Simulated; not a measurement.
# VCo (Pm-3m): relaxation of the ions in Python

Aim: a relaxation of the ions, for VCo (Pm-3m), run from a script.

Computed with an electronic-structure code, driven from Python. Level of theory: DFT PBEsol, plane waves, PAW.

## 1. The system

It takes space group Pm-3m (No. 221, cubic). Conventional cell: a = 2.890 Å, b = 2.890 Å, c = 2.890 Å, α = 90.00°, β = 90.00°, γ = 90.00°. V (site symmetry m-3m) has 8 Co at 2.50 Å as nearest neighbours. Co (site symmetry m-3m) is surrounded by 8 V at 2.50 Å.

The script holds or builds the structure itself.

## 2. Script

The input, vco.py:

```python
"""Geometry optimisation of VCo from a disturbed start."""

import argparse
import warnings

import dft as az
from ase import Atoms
from ase.data import atomic_numbers
from ase.neighborlist import neighbor_list
import matplotlib.pyplot as plt
import numpy as np
import spglib

parser = argparse.ArgumentParser(description="Geometry optimisation of VCo from a disturbed start.")
parser.add_argument("--kgrid", type=int, nargs=3, required=True, help="k-point sampling")
parser.add_argument("--xc", default="pbesol", help="exchange-correlation functional")
parser.add_argument("--fmax", type=float, required=True, help="force threshold (eV/A)")
args = parser.parse_args()

warnings.simplefilter("ignore", az.DeckWarning)

cell = (
    az.Lattice.from_parameters(2.890428, 2.890428, 2.890428, alpha=90.0, beta=90.0, gamma=90.0)
    .atom("V", [0.0, 0.0, 0.0])
    .atom("Co", [0.5, 0.5, 0.5])
    .moments(V=1.5, Co=-2.5)
)

model = cell.calculation()
model = model.kpoints(*args.kgrid)
model = model.occupations(az.OccupationsMethod.FERMI_DIRAC)
model = model.basis(41 * az.Ry)
model = model.spin("collinear")
model = model.functional(args.xc)
model = model.relax(force_tolerance=args.fmax, random_displacement=True, displacement_amplitude=0.03, displacement_seed=524).density_of_states(energy_step=0.1, method="smearing", broadening_width=0.15, projected=True)
steps = []


def collect(event):
    if event["event"] == "relax_step":
        steps.append(event["data"])


done = model.session().plan().execute(on_event=collect)
rep = done.report
print("step   energy (eV)     max comp. (eV/A)  SCF")
for s in steps:
    print(f"{s['step']:4d} {s['lagrangian_ev']:15.5f} {s['allowed_force_max_ev_ang']:12.4f} {s['n_scf']:5d}")

first, last = steps[0], steps[-1]
symbols = [site.symbol for site in done.lattice.sites]
print(f"energy gained {first['lagrangian_ev'] - last['lagrangian_ev']:.4f} eV in {len(steps) - 1} steps")

fractions = [site.position_frac for site in done.lattice.sites]
numbers = [atomic_numbers[s] for s in symbols]
for tolerance in (1e-3, 1e-2, 1e-1):
    print(f"space group at {tolerance} A:", spglib.get_spacegroup((done.lattice.cell_ang, fractions, numbers), symprec=tolerance))

final = Atoms(symbols, positions=last["positions_ang"], cell=done.lattice.cell_ang, pbc=True)
i, j, d = neighbor_list("ijd", final, 4.5)
print("neighbours within 1.15 times the shortest distance of each atom (A)")
for atom in range(len(final)):
    near = [m for m in np.argsort(d) if i[m] == atom]
    shell = [m for m in near if d[m] < 1.15 * d[near[0]]]
    print(f"{symbols[atom]}{atom} ({len(shell)}):", ", ".join(f"{symbols[j[m]]} {d[m]:.3f}" for m in shell))

fig, (top, bottom) = plt.subplots(2, 1, sharex=True, figsize=(4.5, 4))
top.plot([s["lagrangian_ev"] - last["lagrangian_ev"] for s in steps], "o-")
top.set_ylabel("E - E(final) (eV)")
bottom.semilogy([max(s["allowed_force_max_ev_ang"], 1e-6) for s in steps], "s-")
bottom.set(xlabel="step", ylabel="largest force (eV/A)")
fig.tight_layout()
fig.savefig("relax.png", dpi=100)

moved = np.linalg.norm(np.array(last["positions_ang"]) - np.array(first["positions_ang"]), axis=1)
print("displacement by atom (A):", " ".join(f"{s}:{d:.3f}" for s, d in zip(symbols, moved)))

n_atoms = len(rep["lattice"]["sites"])
print("F =", round(rep["free_energy_ev"], 4), "eV for", n_atoms, "atoms")
print("E(sigma -> 0) =", round(rep["energy_sigma0_ev"], 4), "eV, TS =", round(rep["entropy_ts_ev"], 5), "eV")
print("closed by", rep["closed_by"], "after", rep["n_iterations"], "iterations")

# first and second moments of the projected d states
dos = done.density_of_states()
energy = np.asarray(dos.energies_ev) - dos.fermi_ev
window = (energy > -10) & (energy < 4)
for index, site in enumerate(done.projected_density_of_states().sites):
    for shell in site.shells:
        if shell.l == 2:
            g = sum(np.sum(part.g_bin_mean_per_ev, axis=0) for part in shell.curves)[window]
            if g.sum() > 1e-6:
                centre = (g * energy[window]).sum() / g.sum()
                width = np.sqrt((g * (energy[window] - centre) ** 2).sum() / g.sum())
                print(f"site {index} {site.species} {shell.label}: centre {centre:.3f} eV, rms width {width:.3f} eV")
```

## 3. What the engine is handed

The engine receives this input:

```yaml
crystal:
  lattice:
    a: 2.890428
    b: 2.890428
    c: 2.890428
    alpha: 90.0
    beta: 90.0
    gamma: 90.0
  atoms:
    - { symbol: V, position: [0.0, 0.0, 0.0] }
    - { symbol: Co, position: [0.5, 0.5, 0.5] }
basis:
  ecutwfc: 557.833418042754
kpoints:
  mp_grid:
    grid: [6, 6, 6]
hamiltonian:
  xc: pbesol
magnetization:
  spin_polarized: true
  per_species:
    Co: -2.5
    V: 1.5
scf:
  occupations:
    method: fermi_dirac
relax:
  f_tol: 0.01
  random_displacement:
    amplitude: 0.03
    seed: 524
output:
  dos:
    de: 0.1
    method:
      smearing:
        sigma: 0.15
    projected: true
```

## 4. The run

Launch:

```
> python vco.py --kgrid 6 6 6 --fmax 0.01
```

Log:

```text
RunWarning: the starting moments were not kept: 1 of 2 ended reversed and 1 kept their direction, counting a site from 0.1 μB. The largest reversed, site 0 (counted from 0, in the order of the report's site_moments_mub), started with +1.5 μB and closes at -5.5e-1 μB in its sphere. The SCF closed on another magnetic arrangement than the starting moments describe; that does not show which of the [...]
step   energy (eV)     max comp. (eV/A)  SCF
   1     -7978.45825       0.1961    14
   2     -7978.46026       0.1548     6
   3     -7978.46367       0.0021     7
   4     -7978.46367       0.0021     3
energy gained 0.0054 eV in 3 steps
space group at 0.001 A: P4mm (99)
space group at 0.01 A: Pm-3m (221)
space group at 0.1 A: Pm-3m (221)
neighbours within 1.15 times the shortest distance of each atom (A)
V0 (8): Co 2.503, Co 2.503, Co 2.503, Co 2.503, Co 2.503, Co 2.503, Co 2.504, Co 2.504
Co1 (8): V 2.503, V 2.503, V 2.503, V 2.503, V 2.503, V 2.503, V 2.504, V 2.504
displacement by atom (A): V:0.026 Co:0.026
F = -7978.4637 eV for 2 atoms
E(sigma -> 0) = -7978.4298 eV, TS = 0.06779 eV
closed by deck_thresholds after 3 iterations
site 0 V 3D: centre -0.076 eV, rms width 2.080 eV
site 1 Co 3D: centre -1.744 eV, rms width 1.733 eV
```

(Warnings from the package without file and line, shortened, repeats left out.)

Wall time 80 s (1 thread of Arm Neoverse V1, shared host); peak memory 0.62 GiB.

## 5. What the engine kept of the run

The report of the run holds:

| item | value |
| --- | --- |
| SCF cycles in all | 30 |
| k-points solved | 112 |
| plane waves | 739 |
| bands | 21 |
| valence electrons | 30 |
| free energy (eV) | -7978.46367 |
| Fermi level (eV) | 17.924 |

## 6. How the relaxation went

The steps of the relaxation:

```csv
step,E - E(step 1) (eV/cell),largest force component (eV/Å)
1,0.0000,0.1961
2,-0.0020,0.1548
3,-0.0054,0.0021
4,-0.0054,0.0021
```

Step 1 is the start.

## 7. What came out

| quantity | value |
| --- | --- |
| free energy | -7978.4637 eV (-3989.2318 eV/atom) |
| moment, net / absolute | -1.82 / 1.85 μB per cell |
| moves of the relaxation | 2 |
| energy gained | 2.7 meV/atom |
| last largest force component | 0.0021 eV/Å |

In words: The relaxation took 2 moves; the largest shift is 0.026 Å. The script had first distorted the structure, so the gain undoes that, in part or whole. What to keep in mind:
- The SCF didn't keep the moments it started from (some shrank, vanished or turned); what is printed is the state reached.
- The mesh is modest for a metal, so energies can be off by several to tens of meV an atom and pressures by half a GPa or more; differences at equal mesh fare better.
- Projections exist only for the shells that the potentials hold, some of them semicore, and samples at single energies can miss narrow peaks.
- Energies along a relaxation are free energies. A last row that repeats the one before re-solves the same geometry more tightly.
- The first row is the displaced cell, and groups found at tight tolerances show what the force threshold leaves of the kick.
- The structure comes from a database of computed cells and needn't be a stable or known phase.
- The computed bands are complete only to about 7.5 eV above the Fermi level; beyond that the density of states is undercounted.
- A band centre counts only the states inside the window taken. The starting moments were not kept in at least one run, so it stands on a weaker or other magnetic state than the one typed.
